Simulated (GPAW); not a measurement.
Set up this calculation in GPAW 26.7.0, as an ASE script.

* Task: single point
* Functional: PBEsol
* Potentials or basis: PAW data sets generated in the run's folder for this functional
* Cutoff: 600 eV
* Basis: pw
* k mesh: 8 × 8 × 8
* Occupations: fermi-dirac, width 0.05 eV
* Spin: collinear spin, ferromagnetic start
* Starting moments: [0.0, 3.0, 3.0, 3.0] μB
* Maxiter: 150

Cr3As:

```
As Cr
1.0
     0.00000    2.88728    2.88728
     2.88728    0.00000    2.88728
     2.88728    2.88728    0.00000
As Cr
1 3
Direct
  0.00000 0.00000 0.00000
  0.50000 0.50000 0.50000
  0.75000 0.75000 0.75000
  0.25000 0.25000 0.25000
```

The cell comes from a database or a generator and needn't be the stable form of this composition.

One way to write it, as run:

run.py

```python
from ase import Atoms
from ase.dft.bandgap import bandgap
from ase.io import write
from ase.units import GPa
from gpaw import GPAW, PW, setup_paths

setup_paths.insert(0, '.')

atoms = Atoms(['As', 'Cr', 'Cr', 'Cr'],
              cell=[[0.0, 2.88728, 2.88728],
                    [2.88728, 0.0, 2.88728],
                    [2.88728, 2.88728, 0.0]],
              scaled_positions=[[0.0, 0.0, 0.0],
                                [0.5, 0.5, 0.5],
                                [0.75, 0.75, 0.75],
                                [0.25, 0.25, 0.25]],
              pbc=True)
atoms.set_initial_magnetic_moments([0.0, 3.0, 3.0, 3.0])

calc = GPAW(mode=PW(600),
            xc='PBEsol',
            kpts={'size': (8, 8, 8), 'gamma': True},
            occupations={'name': 'fermi-dirac', 'width': 0.05},
            nbands=27,
            convergence={'density': 1e-05, 'energy': 1e-05},
            maxiter=150,
            txt='gpaw.txt')
atoms.calc = calc
energy = atoms.get_potential_energy()
forces = atoms.get_forces()
stress = atoms.get_stress()
calc.write('gs.gpw')
write('result.traj', atoms)
print(f'Energy: {energy:.6f} eV')
print('Forces (eV/A):')
print(forces.round(4))
print('Stress (GPa):', (stress / GPa).round(3))
print('Moments:', calc.get_magnetic_moments().round(3))
print('Fermi level:', round(calc.get_fermi_level(), 4), 'eV')
print(f'Gap: {bandgap(calc)[0]:.4f} eV, direct: {bandgap(calc, direct=True)[0]:.4f} eV')
```

Potentials or basis: PAW data sets generated in the run's folder for this functional, pw.

Command:

```bash
$ gpaw-setup -f PBEsol As Cr
$ OMP_NUM_THREADS=1 python run.py
```

It gave:

| Item | Value |
| --- | --- |
| Pressure | -7.6 GPa |
| Band gap on the k mesh | none (metal or under the smearing width) |
| Net moment | 0.79 μB per cell |
| Site moments | As -0.00; Cr -0.03, +0.37 μB |

Wall time 6.7 min on 1 thread of Arm Neoverse V1, with other jobs on the host, peak memory 0.21 GiB.
